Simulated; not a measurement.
**EuAl4: relaxing cell and atoms**

The task, for EuAl4: one run (relaxing cell and atoms).

Computed with an electronic-structure code (DFT PBE+U, scalar-relativistic, plane waves, PAW, unless a step's input says otherwise).

**The experiment to reproduce.**

EuAl₄ is a tetragonal metal of the BaAl₄ type (space group I4/mmm) that develops a charge density wave on cooling and orders antiferromagnetically at lower temperature. The measurements below were made on crystals grown from aluminium flux, or on powder ground from them.

Single-crystal X-ray diffraction at 188 K gave a = 4.4113 ± 0.0009 Å, c = 11.204 ± 0.003 Å and a cell volume of 218.02 ± 0.11 Å³ [1]. Synchrotron diffraction on a single crystal at 293 K gave a = 4.412 ± 0.001 Å and c = 11.189 ± 0.005 Å [3]. Rietveld refinement of room-temperature powder data, with about 3 wt% aluminium metal present, gave a = 4.3986 ± 0.0001 Å and c = 11.1740 ± 0.0004 Å [2]. The spread, about 0.013 Å in a and 0.030 Å in c, exceeds the quoted uncertainties. Ordinary thermal expansion does not explain it, since the two room-temperature values of a already differ by this amount and the longest c belongs to the coldest sample.

A small, broad jump in the specific heat places the charge-density-wave transition at 145 K [5]; other work puts it a few kelvin lower [3, 4]. The undistorted I4/mmm cell therefore describes the phase above this transition, not the ground state.

At 400 K, inelastic X-ray scattering shows a transverse acoustic branch rising from the (0,3,1) Bragg peak to about 5 meV at the zone boundary [3].

The Néel temperature is 15.2 K from specific heat [1], and 15.4 K is given elsewhere as the onset of magnetic order [2]. Four successive transitions occur in zero field, and the near identity of zero-field-cooled and field-cooled susceptibilities is taken as confirming their antiferromagnetic character [4]. Dilatometry along a shows large peaks at 12.3 K and 10.1 K, indicating first-order transitions, whereas the two upper transitions appear as steps that suggest second order [2].

Neutron diffraction results quoted from earlier work give propagation vectors (q,q,0) and (q,−q,0) with q = 0.086 ± 0.004 at 13.5 K, and (q,0,0) with q = 0.194 ± 0.005 at 4.3 K, in reciprocal lattice units [2].

The field-saturated moment is 7 μB per Eu at 1.8 K [1] and about 6.8 μB at 2 K for fields along c or in the ab-plane [4]; both agree with Eu²⁺ (J = 7/2). A Curie–Weiss fit above 20 K yields an effective paramagnetic moment of about 7.77 μB, close to the free-ion value [4].

Sources

[1] "Charge density wave behavior and order-disorder in the antiferromagnetic metallic series Eu(Ga_1-xAl_x)_4" (2018, arXiv:1804.02076)
[2] "Thermodynamic insights into the intricate magnetic phase diagram of EuAl$_{4}$" (2022, arXiv:2204.02319)
[3] "Phonon softening and atomic modulations in EuAl$_4$" (2024, arXiv:2402.15397)
[4] "Anomalous Hall resistivity and possible topological Hall effect in the EuAl$_4$ antiferromagnet" (2020, arXiv:2012.06088)
[5] "Orthorhombic charge density wave on the tetragonal lattice of EuAl4" (2022, arXiv:2202.10282)

Compared below:

From “Charge density wave behavior and order-disorder in the antiferromagnetic metallic series Eu(Ga1-xAlx)4”, 2018, arxiv:1804.02076, for a bulk crystal of EuAl4 at 188 K: lattice constant a 4.4113 ± 0.0009 Å.

From “Phonon softening and atomic modulations in EuAl4”, 2024, arxiv:2402.15397, for a bulk crystal of EuAl4 at 293 K: lattice constant c 11.189 ± 0.005 Å.

How close the calculation comes is told below.

### 1 Starting point

Symmetry: I4/mmm, No. 139, tetragonal system. The conventional cell has a = 4.410 Å, b = 4.410 Å, c = 11.200 Å, α = 90.00°, β = 90.00°, γ = 90.00°. Eu (site symmetry 4/mmm) is surrounded by 16 Al at 3.37 to 3.56 Å. Around Al (site symmetry -4m2) lie 4 Al at 2.67 Å. Around Al (site symmetry 4mm) lie 5 Al at 2.58 to 2.67 Å.

Structure file:

```
Eu Al
1.0
    -2.20500    2.20500    5.60000
     2.20500   -2.20500    5.60000
     2.20500    2.20500   -5.60000
Eu Al
1 4
Direct
  0.00000 0.00000 0.00000
  0.75000 0.25000 0.50000
  0.25000 0.75000 0.50000
  0.38500 0.38500 0.00000
  0.61500 0.61500 0.00000
```

### 2 Relaxing cell and atoms: EuAl4, moments +

input.yaml reads:

```yaml
crystal:
  lattice:
    - [-2.205, 2.205, 5.6]
    - [2.205, -2.205, 5.6]
    - [2.205, 2.205, -5.6]
  atoms:
    - { symbol: Eu, position: [0.0, 0.0, 0.0], spin: 7.0 }
    - { symbol: Al, position: [0.75, 0.25, 0.5] }
    - { symbol: Al, position: [0.25, 0.75, 0.5] }
    - { symbol: Al, position: [0.385, 0.385, 0.0] }
    - { symbol: Al, position: [0.615, 0.615, 0.0] }
magnetization:
  spin_polarized: true
scf:
  occupations: { method: gaussian, width: 0.05 }
output:
  forces: true
  stress: true
  eigenvalues: true
  populations: true
  write_density: true
  write_potential: true
  elf: true
  volumetric_format: npy
kpoints:
  mp_grid: { grid: [14, 14, 14] }
hamiltonian:
  xc: pbe
  hubbard: [{ species: Eu, l: f, u_eff: 6 }]
relax:
  f_tol: 0.005
  max_steps: 60
  cell: { stress_tol: 0.03 }
```

The run is started by

```sh
> dft run input.yaml --threads 4 --pin off --max-ram 8192MiB --backend cpu --events-out ev --progress --plain --runs-dir out
```

Log:

```text
Warning: RAYON_NUM_THREADS=4 ignored (pool sized by the plan → 4); use --threads N
Eu: projections on atomic orbitals take those of the free atom [Kr 4d10] 4f7 5s2 5p6 5d0 6s2, of charge +0.00 (hamiltonian.pseudopotentials.projection_atoms); the dataset's partial waves leave at most 1.0e-3 of an orbital's norm unspanned inside its sphere
Al: projections on atomic orbitals take those of the free atom [Ne] 3s2 3p1, of charge +0.00 (hamiltonian.pseudopotentials.projection_atoms); the dataset's partial waves leave at most 3.3e-8 of an orbital's norm unspanned inside its sphere
Engine: dft, aarch64-unknown-linux-gnu
Pseudopotentials: kind: paw
Pseudopotential: Eu, paw, valence charge 17, recommended cutoff 420 eV (normal), Eu.paw
Pseudopotential: Al, paw, valence charge 3, recommended cutoff 420 eV (normal), Al.paw
Functional definition: PBE
  parameter kappa = 0.804
  parameter beta = 0.06672455060314922
  exchange = pbe_x(kappa = kappa, mu = beta*pi^2/3)
  correlation = pbe_c(beta = beta)
Crystal: 5 atoms, lattice volume = 108.909 Å³
Basis set: ecut = 420 eV, 2123 PW (Γ), exchange–correlation on 90×90×90 points (8 copies of the dense FFT grid, shifted against one another)
Bands: 23, of which v1, the nominal top of the filled ones, is band 15 counted from 1 (14 counted from 0)
Symmetry: 16 space group operations
Space group: I4/mmm (ITA 139), of the structure as read, at distance tolerance 4.8e-5 Å
Magnetic group: BNS 139.531 (UNI 1191), of the structure as read, at distance tolerance 4.8e-5 Å
k-points: 244 of 2744
Non-local potential: Eu, projectors of the file, l = 0: 3, l = 1: 2, l = 2: 2, l = 3: 3
Non-local potential: Al, projectors of the file, l = 0: 2, l = 1: 2, l = 2: 1
PAW form: soft (Blöchl's): semilocal exchange-correlation on the pseudo side does not see the compensation charge
PAW one-centre angular grid: Eu, 590 points (default); XC on 64 Gauss nodes
PAW one-centre angular grid: Al, 110 points (default); XC on 64 Gauss nodes
Initial density: superposition of atomic densities (chi_scale 0.1, normalization cell)
Starting moments: Σ|m| = 7 μB on 1 of 5 sites
Initial wavefunctions: pseudopotential atomic-orbital guess
Functional: x = pbe(κ = 0.804, μ = 0.2195149727645171), c = pbe(β = 0.06672455060314922)
SCF iter   1: F=—  HF=-10915.631726 eV  |F-HF|=—  |Δ(HF+E_count)|=         —  Δρ=1.94e-1 (↑1.94e-1 ↓1.49e-1)  dr2=2.48e0  dr2_m=2.92e1  M=7.293 μB ∫|m|=7.554 μB  β_m=1.00  ethr=3.10e-3  ⟨swp⟩=7.0  Hψ=62493  notcnv=0
preconditioner: auto → Kerker (q_TF=auto, 2.188 Å⁻¹)  [metal: Δε(μ)=0.013 eV  Ē_g=6.859 eV  σ=0.050 eV  W_gap=0.14  n_scr=14 (ndim 8)  ℏωp=16.3 eV  f_vac=0.000  D(μ)=1.84/eV (n_scr^D=10)]
spin=Collinear: Kerker preconditioning applied to the charge; magnetization (m = ρ↑ − ρ↓) channel mixes plain (no charge-response kernel on spin).
SCF iter   2: F=—  HF=-10909.139358 eV  |F-HF|=—  |Δ(HF+E_count)|=    6.49e0  Δρ=3.22e-2 (↑3.22e-2 ↓1.62e-2)  dr2=6.25e-1  dr2_m=4.80e-1  M=7.088 μB ∫|m|=7.378 μB  β_m=1.00  ethr=3.10e-3  ⟨swp⟩=3.0  Hψ=30283  notcnv=0  defer=1034
SCF iter   3: F=—  HF=-10911.675652 eV  |F-HF|=—  |Δ(HF+E_count)|=    2.54e0  Δρ=7.75e-3 (↑7.75e-3 ↓5.50e-3)  dr2=1.46e-1  dr2_m=6.36e-3  M=7.039 μB ∫|m|=7.299 μB  β_m=1.00  ethr=2.15e-3  ⟨swp⟩=2.9  Hψ=20796  notcnv=0  defer=1075
SCF iter   4: F=—  HF=-10914.394567 eV  |F-HF|=—  |Δ(HF+E_count)|=    2.72e0  Δρ=5.70e-3 (↑5.70e-3 ↓2.13e-3)  dr2=1.68e-2  dr2_m=1.23e-2  M=7.030 μB ∫|m|=7.270 μB  β_m=0.30  ethr=5.04e-4  ⟨swp⟩=3.0  Hψ=22943  notcnv=0  defer=1071
SCF iter   5: F=—  HF=-10916.166270 eV  |F-HF|=—  |Δ(HF+E_count)|=    1.77e0  Δρ=4.07e-3 (↑1.29e-3 ↓4.07e-3)  dr2=7.01e-3  dr2_m=6.78e-3  M=7.037 μB ∫|m|=7.273 μB  β_m=1.00  ethr=5.78e-5  ⟨swp⟩=2.9  Hψ=24290  notcnv=0  defer=1062
SCF iter   6: F=—  HF=-10916.900800 eV  |F-HF|=—  |Δ(HF+E_count)|=   7.35e-1  Δρ=3.83e-3 (↑3.83e-3 ↓1.47e-3)  dr2=6.65e-3  dr2_m=6.48e-3  M=7.030 μB ∫|m|=7.257 μB  β_m=0.30  ethr=2.42e-5  ⟨swp⟩=2.7  Hψ=22302  notcnv=0  defer=1060
[... 79 lines left out ...]
     2     Al      2.9324    -0.0323
     3     Al      3.0863    -0.0218
     4     Al      3.0863    -0.0218
  spilling = 0.003497 (of n_electrons = 29.000000)
--- Search for a lower minimum behind the relaxation: the rows below count on from the relaxation's ---
[... 2 lines left out ...]
spin=Collinear: Kerker preconditioning applied to the charge; magnetization (m = ρ↑ − ρ↓) channel mixes plain (no charge-response kernel on spin).
[... 7 lines left out ...]
spin-set hold released at iteration 7 (site moments contracting): the magnetisation degrees of freedom join the quasi-Newton model from the next iteration; the mixer history was flushed
[... 7 lines left out ...]
SCF 1 converged in 13 iterations: F = -10917.590071 eV  dr2 = 5.68e-9
WARN: a single-point calculation of the run's input, under the relaxation's own `scf.mixing.negative_modes` where the relaxation goes by `scf.lower_state_search: light` itself or types `scf.max_iter`, was made at the relaxed geometry, from the atoms, in 13 SCF iterations in all. It converged +0.0 meV from the relaxation's final energy, with moments (6.94, -0.02, -0.02, -0.01, -0.01 Bohr magnetons, atom by atom), which does not count as lower, and the relaxation's result stands. No further magnetic order was relaxed to its end, and one can end lower (see `relax.adjacent_minimum`). It leaves out the search by which a plain single point of the input finds the orbital order of its open f shells, as this run's own SCFs do.
SCF converged after 6 iterations
Magnetization: 7.0422 μB (18.0211 up, 10.9789 down)
Absolute magnetization: 7.2671 μB (∫|ρ↑−ρ↓|, with the PAW one-centre terms)
Spin contamination: 0.0390 ħ² per cell (⟨S²⟩ above its minimum at these occupations)
Per-site moments (μB) at R_I (Å): [(6.939259406665007, 1.3872053032313756), (-0.020106614368246838, 1.101605730357332), (-0.020106614368246793, 1.101605730357332), (-0.013030205684653198, 1.063890099066911), (-0.013030205684652938, 1.063890099066911)]
Free energy (F): -10917.590071 eV
Harris-Foulkes:  -10917.590071 eV  (|F-HF|=1.82e-12)
Internal energy: -10917.588475 eV  (E = F + TS)
E sigma→0 (E₀):  -10917.589273 eV
Entropy (-TS):   -0.001596 eV (-0.319 meV/atom)
Fermi energy:    8.161804 eV
--- Per-component energies (eV) ---
  E_band       = -21.744412
  E_kinetic    = 439.116597
  E_local      = -2504.100007  (includes V_loc(G=0)·N_el)
  E_nonlocal   = 520.391493
  E_hartree    = 1050.010778
  E_xc         = -334.000432
  E_vxc        = -315.874284  (∫ρ·V_xc dr)
  E_hubbard    = 0.163672  (on-site DFT+U / exact-exchange correction)
  E_vhub       = -20.563224  (the Hubbard potential's part of the band-sum identity)
  E_paw        = -8260.463990  (= ΣΔE_a)
  E_vpaw       = -240.736535  (= ΣTr[D̂ρ^β])
  E_aug_tail   = -0.000009  (compensation charges beyond the density's cutoff)
  E_ewald      = -1828.706578
  E_smearing   = -0.001596  (= −TS)
  E_closure    = -0.000000  (closes the sum)
  Σ components = -10917.590071   (vs F -10917.590071, Δ=0.00e0)
--- Forces (eV/Å), atoms counted from 1 ---
  atom   1  Eu     0.00000000     0.00000000     0.00000000
  atom   2  Al     0.00000000    -0.00000000     0.00000000
  atom   3  Al     0.00000000     0.00000000     0.00000000
  atom   4  Al    -0.00000000     0.00000000    -0.00118159
  atom   5  Al     0.00000000     0.00000000     0.00118159
  max |Σ_I F_I| component: 1.73e-17 eV/Å
--- Stress (GPa, compression-positive) ---
       -0.004646       0.000000      -0.000000
        0.000000      -0.004646       0.000000
        0.000000       0.000000      -0.000188
  P = ⅓ Tr σ = -0.0032 GPa (-0.032 kbar)
--- Band table (eV; the first three rows and the last of 488) ---
[... band rows left out ...]
--- Relaxed structure (3 steps of the walk, 3 accepted, 1 SCFs on fresh bases) ---
  F+E_penalty+E_count = -10917.59007100 eV   max|allowed force component| = 1.182e-3 eV/Å   (the final SCF, on the basis selected at the relaxed cell)
  cell:  # Å, volume = 108.3863 Å³
    - [-2.1961636256446204, 2.1961636256446204, 5.618043471988633]
    - [2.1961636256446204, -2.1961636256446204, 5.618043471988633]
    - [2.1961636256446204, 2.1961636256446204, -5.618043471988633]
  atoms:
    - { symbol: Eu, position: [-1.936075308009826e-21, -1.936075308009832e-21, 6.141358241030727e-37] }
    - { symbol: Al, position: [0.75, 0.24999999999999997, 0.5] }
    - { symbol: Al, position: [0.24999999999999997, 0.75, 0.5] }
    - { symbol: Al, position: [0.38523017284625327, 0.38523017284625327, 1.4326802312453965e-36] }
    - { symbol: Al, position: [0.6147698271537466, 0.6147698271537466, 2.126724652903621e-35] }
--- Löwdin populations: 5 sites ---
  site symbol       q [e]    m [muB]
     0     Eu     16.8613     7.1501
     1     Al      2.9324    -0.0323
     2     Al      2.9324    -0.0323
     3     Al      3.0863    -0.0218
     4     Al      3.0863    -0.0218
  spilling = 0.003497 (of n_electrons = 29.000000)
```

It took 2.7 min on 4 threads of Arm Neoverse V1, shared host; peak memory 1.7 GiB.

The steps of the relaxation:

| step | E - E(step 1) (eV/cell) | largest force component (eV/Å) | pressure (GPa) | volume (Å³) |
| --- | --- | --- | --- | --- |
| 1 | 0.0000 | 0.0139 | -0.20 | 108.91 |
| 2 | -0.0012 | 0.0007 | 0.01 | 108.39 |
| 3 | -0.0012 | 0.0011 | 0.00 | 108.39 |
| 4 | -0.0010 | 0.0012 | 0.00 | 108.39 |
| 4 | -0.0010 | 0.0012 | 0.00 | 108.39 |

Step 1 is the start. Step 4 repeats the geometry before it on a plane-wave basis chosen anew for that cell, so its energy need not be comparable with the rows above.

Lengths and angles in the start's conventional setting:

|  | before | after | change |
| --- | --- | --- | --- |
| a (Å) | 4.410 | 4.392 | -0.4 % |
| b (Å) | 4.410 | 4.392 | -0.4 % |
| c (Å) | 11.200 | 11.236 | +0.3 % |
| volume (Å³/atom) | 21.78 | 21.68 | -0.5 % |
| shortest distance (Å) | 2.576 | 2.579 | +0.1 % |
| space group (0.01 Å) | I4/mmm | I4/mmm | same |

The run keeps the 16 symmetry operations of the start, so it could not have lowered the symmetry.

By site:

```
atom  moment in the atom's sphere (μB)  Löwdin electrons
 Eu1                              6.94             16.86
 Al2                             -0.02              2.93
 Al3                             -0.02              2.93
 Al4                             -0.01              3.09
 Al5                             -0.01              3.09
```

The maps below are laid out on this run's own conventional cell (a, b, c = 4.392, 4.392, 11.236 Å).

Density in a lattice plane of the grid's cell (edges 4.39 and 11.24 Å, at 0.000 of the third edge), which holds Eu and Al.

Values in e/Å³, 12 rows by 6 columns:
```
 1.09  0.33  0.08  0.09  0.08  0.33
 0.05  0.08  0.15  0.20  0.15  0.08
 0.12  0.15  0.16  0.06  0.16  0.15
 0.12  0.24  0.24  0.20  0.24  0.24
 0.08  0.18  0.12  0.09  0.12  0.18
 0.31  0.20  0.08  0.05  0.08  0.20
 0.08  0.18  0.12  0.09  0.12  0.18
 0.12  0.24  0.24  0.20  0.24  0.24
 0.12  0.15  0.16  0.06  0.16  0.15
 0.05  0.08  0.15  0.20  0.15  0.08
 1.09  0.33  0.08  0.09  0.08  0.33
15.59  2.70  0.11  0.05  0.11  2.70
```
Columns run along the first of these edges and rows up along the second, over one cell in 6 and 12 even steps from the bottom left corner. Atoms in the plane (fractional): Eu at (0.00, 0.00), Al at (0.50, 0.75), Al at (0.50, 0.25), Al at (0.00, 0.39), Al at (0.00, 0.61).

ELF in the same plane.

Ten even steps from '0' (0.00) to '9' (0.92):
```
8851121158
4311454113
0014777410
1234212432
3455030554
4688414886
1188878881
1057656750
6775323577
9984212489
6775323577
1057656750
1188878881
4688414886
3455030554
1234212432
0014777410
4311454113
8851121158
0671010176
```
Columns run along the first of these edges and rows up along the second, over one cell in 10 and 20 even steps from the bottom left corner. Atoms in the plane (fractional): Eu at (0.00, 0.00), Al at (0.50, 0.75), Al at (0.50, 0.25), Al at (0.00, 0.39), Al at (0.00, 0.61).

Both are smooth fields of the valence electrons: close to the nuclei they are not physical.

Spin density (up less down) in a lattice plane of the grid's cell (edges 4.39 and 11.24 Å, at 0.000 of the third edge), which holds Eu and Al.

Ten even steps from ' ' (-0.01 e/Å³) to '@' (17.81 e/Å³):
```
..                  
                    
                    
                    
                    
                    
                    
                    
                    
                    
                    
                    
                    
                    
                    
                    
                    
                    
..                  
@@--              --
```
Columns run along the first of these edges and rows up along the second, over one cell in 10 and 20 even steps from the bottom left corner. Atoms in the plane (fractional): Eu at (0.00, 0.00), Al at (0.50, 0.75), Al at (0.50, 0.25), Al at (0.00, 0.39), Al at (0.00, 0.61).

Maxima of ELF outside the ion cores: 0.92 on the Al–Al line, 1.3 Å from Al.

### 3 Summary of results

| step | volume (Å³/atom) | pressure (GPa) | energy (eV) | gap on the mesh (eV) | moment (μB/cell) | largest site moment (μB) | time |
| --- | --- | --- | --- | --- | --- | --- | --- |
| 2 | 21.68 | 0.0 | -10917.589 | 0.00 | 7.04 | 6.94 | 2.7 min |

```
                           quantity                                                                       value
relaxed cell, step 2 (conventional)  a = 4.392 Å, b = 4.392 Å, c = 11.236 Å, α = 90.00°, β = 90.00°, γ = 90.00°
```

**Reading.** A measured lattice constant a of EuAl4 is 4.4113 Å (188 K; “Charge density wave behavior and order-disorder in the antiferromagnetic metallic series Eu(Ga1-xAlx)4”, 2018, arxiv:1804.02076); the calculated 4.392 Å misses it by -0.4 %. 3 values of this kind are on record (4.3986 to 4.412 Å); this one was drawn at random among those near their median, those with a stated uncertainty first. Measured lattice constant c of EuAl4: 11.189 Å (293 K; “Phonon softening and atomic modulations in EuAl4”, 2024, arxiv:2402.15397). This calculation gives 11.236 Å (+0.4 %). 4 values of this kind are on record (11.167 to 11.204 Å); this one was drawn at random among those near their median, those with a stated uncertainty first. That is the cell relaxed with PBE+U, without thermal expansion or zero-point motion. Other magnetic orders or occupations could lie lower; they were not searched in full. The runs treat Eu without spin-orbit coupling.
